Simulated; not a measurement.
# CH5GaO2: one molecule under many settings

Aim: run CH5GaO2 under a spread of inputs, and see what each costs and gives.

The runs use an electronic-structure code, Gaussian basis; the settings change from run to run.

## Step 1: The molecule

The structure was relaxed beforehand with PBE0-D4 in a triple-zeta def2 set.

SMILES `C[O][GaH][OH]`, 9 atoms, charge 0, spin multiplicity 1.

Atoms are counted from 1 here; the program's logs count them from 0.

Bond lengths: C1–O2 1.409 Å, C1–H5 1.096 Å, C1–H6 1.096 Å, C1–H7 1.095 Å, O2–Ga3 1.770 Å, Ga3–O4 1.786 Å, Ga3–H8 1.546 Å, O4–H9 0.959 Å. Angles: O2–C1–H5 109.6°, O2–C1–H6 113.1°, O2–C1–H7 109.6°, H5–C1–H6 108.2°, H5–C1–H7 107.9°, H6–C1–H7 108.2°, C1–O2–Ga3 123.0°, O2–Ga3–O4 112.7°, O2–Ga3–H8 121.2°, O4–Ga3–H8 126.1°, Ga3–O4–H9 114.5°.

## Step 2: revPBE0/6-31G

Options: charge -1, multiplicity 2, a grid of angular degree 11, high accuracy, the search for lower states set to light.

The input, in.yaml:

```yaml
crystal:
  periodic: [false, false, false]
  atoms:
    - {symbol: C, position_ang: [-0.138896, 1.437138, -0.481119]}
    - {symbol: O, position_ang: [0.323712, 0.231065, -1.042929]}
    - {symbol: Ga, position_ang: [0.338568, -1.301459, -0.156876]}
    - {symbol: O, position_ang: [-0.293966, -1.141501, 1.506020]}
    - {symbol: H, position_ang: [0.667879, 2.178260, -0.484709]}
    - {symbol: H, position_ang: [-0.494188, 1.322603, 0.548859]}
    - {symbol: H, position_ang: [-0.962515, 1.831807, -1.086043]}
    - {symbol: H, position_ang: [0.858280, -2.601175, -0.813537]}
    - {symbol: H, position_ang: [-0.298864, -1.956727, 2.010334]}
basis:
  gaussian: {orbitals: 6-31G, final_grid: {core_spheres: 5, valence_spheres: 4, degree: 11}}
total_charge: -1
magnetization: {spin_polarized: true, initial_magnetization: 1}
hamiltonian: {xc: {name: revPBE0}}
accuracy: high
scf: {lower_state_search: light}
```

Run with:

```console
$ dft run in.yaml --threads 2 --pin off --events-out ev --progress --plain --max-ram 32768MiB --backend cpu
```

The log of the run:

```text
Functional definition: revPBE0
  name "revPBE0"
  cite "Zhang & Yang, Phys. Rev. Lett. 80, 890 (1998) doi:10.1103/PhysRevLett.80.890"
  cite "Adamo & Barone, J. Chem. Phys. 110, 6158 (1999) doi:10.1063/1.478522"
  cite "Perdew, Burke & Ernzerhof, Phys. Rev. Lett. 77, 3865 (1996) doi:10.1103/PhysRevLett.77.3865"
  parameter a = 0.25
  parameter kappa = 1.245
  parameter beta = 0.06672455060314922
  exchange = (1 - a)*pbe_x(kappa = kappa, mu = beta*pi^2/3) + a*exact_x
  correlation = pbe_c(beta = beta)
1440 factors; integrals over basis functions are off by at most 7.1e-9 eV
mean field evaluation 1: about -57570.2409 eV, gradient 2.5e1 eV
mean field evaluation 2: about -57565.3880 eV, gradient 4.5e1 eV
mean field evaluation 4: about -57572.5403 eV, gradient 2.5e0 eV
mean field evaluation 8: about -57572.7830 eV, gradient 1.9e-1 eV
mean field evaluation 16: about -57572.8895 eV, gradient 9.5e-1 eV
mean field evaluation 32: about -57572.8868 eV, gradient 2.8e0 eV
mean field -57573.27785466 eV, -2115.7789365894 hartree, gradient 5.1e-8 eV, S^2 0.752584; 4 other end points of the search recorded, 0 dependent functions left out
reference -57573.27785800 eV, -2115.7789367120 hartree; 30, 29 occupied and 36, 37 virtual orbitals, 1440 factors
Total energy: -57573.27785800 eV, -2115.7789367120 hartree
```

It took 3.1 s on 2 threads of AMD EPYC 7R13, shared host.

⟨S²⟩ 0.753.

## Step 3: B97/STO-3G

Set apart from the defaults: atoms shaken by 0.03 Å, a point charge of -1.00 e beside it, relativity set to scalar.

The input, in.yaml:

```yaml
crystal:
  periodic: [false, false, false]
  atoms:
    - {symbol: C, position_ang: [-0.174722, 1.452112, -0.499761]}
    - {symbol: O, position_ang: [0.288858, 0.226986, -1.041192]}
    - {symbol: Ga, position_ang: [0.283235, -1.295825, -0.167490]}
    - {symbol: O, position_ang: [-0.278201, -1.113849, 1.518037]}
    - {symbol: H, position_ang: [0.693464, 2.219895, -0.491165]}
    - {symbol: H, position_ang: [-0.470631, 1.266070, 0.549251]}
    - {symbol: H, position_ang: [-0.907369, 1.832837, -1.050897]}
    - {symbol: H, position_ang: [0.818488, -2.663508, -0.819998]}
    - {symbol: H, position_ang: [-0.257992, -1.929539, 1.975051]}
basis:
  gaussian: {orbitals: STO-3G, point_charges: [{charge: -1.00, position_ang: [5.175, 0.251, 0.514]}]}
hamiltonian: {xc: {name: B97}, pseudopotentials: {relativity: scalar}}
output: {forces: true}
```

Launched as before.

The log of the run (excerpt; [...] marks lines left out):

```text
Functional definition: B97
  name "B97"
  cite "Becke, J. Chem. Phys. 107, 8554 (1997) doi:10.1063/1.475007"
[...]
      + integral(e_c_pw_opposite_spin*poly(b97_u_opposite, cos0, cos1, cos2))
472 factors; integrals over basis functions are off by at most 7.7e-5 eV
[...]
mean field -57303.79945705 eV, -2105.8757881363 hartree, gradient 6.7e-5 eV, S^2 0.000000; 0 other end points of the search recorded, 0 dependent functions left out
[...]
reference -57303.79947267 eV, -2105.8757887102 hartree; 29, 29 occupied and 9, 9 virtual orbitals, 472 factors
Total energy: -57303.79947267 eV, -2105.8757887102 hartree
Relativity: scalar
Atom 0 at    -0.174722     1.452112    -0.499761 Å, force     5.766470    -0.758031     4.693322 eV/Å
Atom 1 at     0.288858     0.226986    -1.041192 Å, force     0.683287    -5.149637     0.578654 eV/Å
Atom 2 at     0.283235    -1.295825    -0.167490 Å, force    -0.073632     0.656635     0.160010 eV/Å
Atom 3 at    -0.278201    -1.113849     1.518037 Å, force     0.858377     4.863765    -5.953793 eV/Å
Atom 4 at     0.693464     2.219895    -0.491165 Å, force    -1.135150    -0.972461     0.036549 eV/Å
Atom 5 at    -0.470631     1.266070     0.549251 Å, force    -0.485772     0.864867     0.236555 eV/Å
Atom 6 at    -0.907369     1.832837    -1.050897 Å, force    -4.865954     2.372831    -3.342848 eV/Å
Atom 7 at     0.818488    -2.663508    -0.819998 Å, force    -1.005511     2.842934     1.232224 eV/Å
Atom 8 at    -0.257992    -1.929539     1.975051 Å, force     0.284563    -4.711463     2.340298 eV/Å
Dipole moment:     0.033328    -0.023705     0.230035 e Å
```

It took 1.8 s on 2 threads of AMD EPYC 7R13, shared host.

Largest force 7.736 eV/Å, dipole 1.12 D.

## Step 4: wB97/cc-pVTZ-DK

This run has charge +1, multiplicity 2, restricted open-shell orbitals, high accuracy, the search for lower states set to light.

The input, in.yaml:

```yaml
crystal:
  periodic: [false, false, false]
  atoms:
    - {symbol: C, position_ang: [-0.138896, 1.437138, -0.481119]}
    - {symbol: O, position_ang: [0.323712, 0.231065, -1.042929]}
    - {symbol: Ga, position_ang: [0.338568, -1.301459, -0.156876]}
    - {symbol: O, position_ang: [-0.293966, -1.141501, 1.506020]}
    - {symbol: H, position_ang: [0.667879, 2.178260, -0.484709]}
    - {symbol: H, position_ang: [-0.494188, 1.322603, 0.548859]}
    - {symbol: H, position_ang: [-0.962515, 1.831807, -1.086043]}
    - {symbol: H, position_ang: [0.858280, -2.601175, -0.813537]}
    - {symbol: H, position_ang: [-0.298864, -1.956727, 2.010334]}
basis:
  gaussian: {orbitals: cc-pVTZ-DK}
total_charge: 1
magnetization: {spin_polarized: false, initial_magnetization: 1}
hamiltonian: {xc: {name: wB97}}
accuracy: high
scf: {lower_state_search: light}
output: {forces: true}
```

Launched as before.

The log of the run (excerpt; [...] marks lines left out):

```text
Functional definition: wB97
  name "wB97"
  cite "Chai & Head-Gordon, J. Chem. Phys. 128, 084106 (2008) doi:10.1063/1.2834918"
  cite "Becke, J. Chem. Phys. 107, 8554 (1997) doi:10.1063/1.475007"
[...]
  # The coefficients of nought are those of the uniform gas.
[...]
      + integral(e_c_pw_opposite_spin*poly(b97_u_opposite, 1, cos1, cos2, cos3, cos4))
3586 factors; integrals over basis functions are off by at most 1.8e-8 eV
678 factors; integrals over basis functions are off by at most 2.0e-9 eV
[...]
mean field -58108.66839854 eV, -2135.4541761762 hartree, gradient 2.6e-8 eV, S^2 0.750000; 4 other end points of the search recorded, 0 dependent functions left out
[...]
reference -58108.66839736 eV, -2135.4541761330 hartree; 29, 28 occupied and 174, 175 virtual orbitals, 3586 factors
Total energy: -58108.66839736 eV, -2135.4541761330 hartree
Relativity: scalar
Atom 0 at    -0.138896     1.437138    -0.481119 Å, force    -0.239202    -0.986691     1.114155 eV/Å
Atom 1 at     0.323712     0.231065    -1.042929 Å, force    -0.509131     4.043363    -0.995977 eV/Å
Atom 2 at     0.338568    -1.301459    -0.156876 Å, force     0.019321    -4.305091     2.555978 eV/Å
Atom 3 at    -0.293966    -1.141501     1.506020 Å, force     0.335657     0.742275    -1.387683 eV/Å
Atom 4 at     0.667879     2.178260    -0.484709 Å, force     0.318901     0.157128    -0.612972 eV/Å
Atom 5 at    -0.494188     1.322603     0.548859 Å, force     0.102070    -0.293871    -0.071445 eV/Å
Atom 6 at    -0.962515     1.831807    -1.086043 Å, force     0.118733     0.116814    -0.690024 eV/Å
Atom 7 at     0.858280    -2.601175    -0.813537 Å, force    -0.143611     0.696264    -0.023811 eV/Å
Atom 8 at    -0.298864    -1.956727     2.010334 Å, force    -0.002738    -0.170192     0.111778 eV/Å
Dipole moment:    -0.023380     0.614166    -0.302227 e Å
```

It took 89 s on 2 threads of AMD EPYC 7R13, shared host; peak memory 1.8 GiB.

Largest force 5.007 eV/Å.

## Step 5: SVWN5/6-31G

Options: charge -1, multiplicity 2, coordinates scaled by 1.05, relativity set to scalar, the search for lower states set to off.

The input, in.yaml:

```yaml
crystal:
  periodic: [false, false, false]
  atoms:
    - {symbol: C, position_ang: [-0.145841, 1.508995, -0.505175]}
    - {symbol: O, position_ang: [0.339898, 0.242618, -1.095076]}
    - {symbol: Ga, position_ang: [0.355496, -1.366532, -0.164719]}
    - {symbol: O, position_ang: [-0.308665, -1.198576, 1.581321]}
    - {symbol: H, position_ang: [0.701273, 2.287173, -0.508945]}
    - {symbol: H, position_ang: [-0.518897, 1.388733, 0.576302]}
    - {symbol: H, position_ang: [-1.010641, 1.923397, -1.140345]}
    - {symbol: H, position_ang: [0.901194, -2.731234, -0.854214]}
    - {symbol: H, position_ang: [-0.313807, -2.054564, 2.110850]}
basis:
  gaussian: {orbitals: 6-31G}
total_charge: -1
magnetization: {spin_polarized: true, initial_magnetization: 1}
hamiltonian: {xc: {name: SVWN5}, pseudopotentials: {relativity: scalar}}
scf: {lower_state_search: off}
output: {forces: true}
```

Launched as before.

The log of the run (excerpt; [...] marks lines left out):

```text
Functional definition: SVWN5
  name "SVWN5"
  cite "Dirac, Proc. Camb. Phil. Soc. 26, 376 (1930) doi:10.1017/S0305004100016108"
  cite "Slater, Phys. Rev. 81, 385 (1951) doi:10.1103/PhysRev.81.385"
  cite "Vosko, Wilk & Nusair, Can. J. Phys. 58, 1200 (1980) doi:10.1139/p80-159"
[...]
699 factors; integrals over basis functions are off by at most 4.3e-4 eV
[...]
mean field -57873.83317604 eV, -2126.8241409262 hartree, gradient 6.9e-6 eV, S^2 0.751176; 0 other end points of the search recorded, 0 dependent functions left out
[...]
reference -57873.83322260 eV, -2126.8241426374 hartree; 30, 29 occupied and 36, 37 virtual orbitals, 699 factors
Total energy: -57873.83322260 eV, -2126.8241426374 hartree
Relativity: scalar
Atom 0 at    -0.145841     1.508995    -0.505175 Å, force     0.189175    -0.455948    -0.250945 eV/Å
Atom 1 at     0.339898     0.242618    -1.095076 Å, force    -0.362558     1.033258     0.405290 eV/Å
Atom 2 at     0.355496    -1.366532    -0.164719 Å, force    -0.768532     1.049179     1.446373 eV/Å
Atom 3 at    -0.308665    -1.198576     1.581321 Å, force     0.145356     0.280135    -0.554082 eV/Å
Atom 4 at     0.701273     2.287173    -0.508945 Å, force    -0.788052    -0.708733    -0.003811 eV/Å
Atom 5 at    -0.518897     1.388733     0.576302 Å, force     0.377428    -0.116248    -0.953437 eV/Å
Atom 6 at    -1.010641     1.923397    -1.140345 Å, force     0.804002    -0.370959     0.582953 eV/Å
Atom 7 at     0.901194    -2.731234    -0.854214 Å, force     0.357748    -0.489071    -0.677768 eV/Å
Atom 8 at    -0.313807    -2.054564     2.110850 Å, force     0.045433    -0.221613     0.005426 eV/Å
Dipole moment:     0.018337     0.081173    -0.088203 e Å
Checks for a lower state left out: stability, starts, cluster_reference, orbital_swaps, neighbouring_geometries, increment
```

Wall time 1.1 s (2 threads of AMD EPYC 7R13, shared host).

Largest force 1.945 eV/Å, ⟨S²⟩ 0.751.

(Part 1 of 2 ends here.)
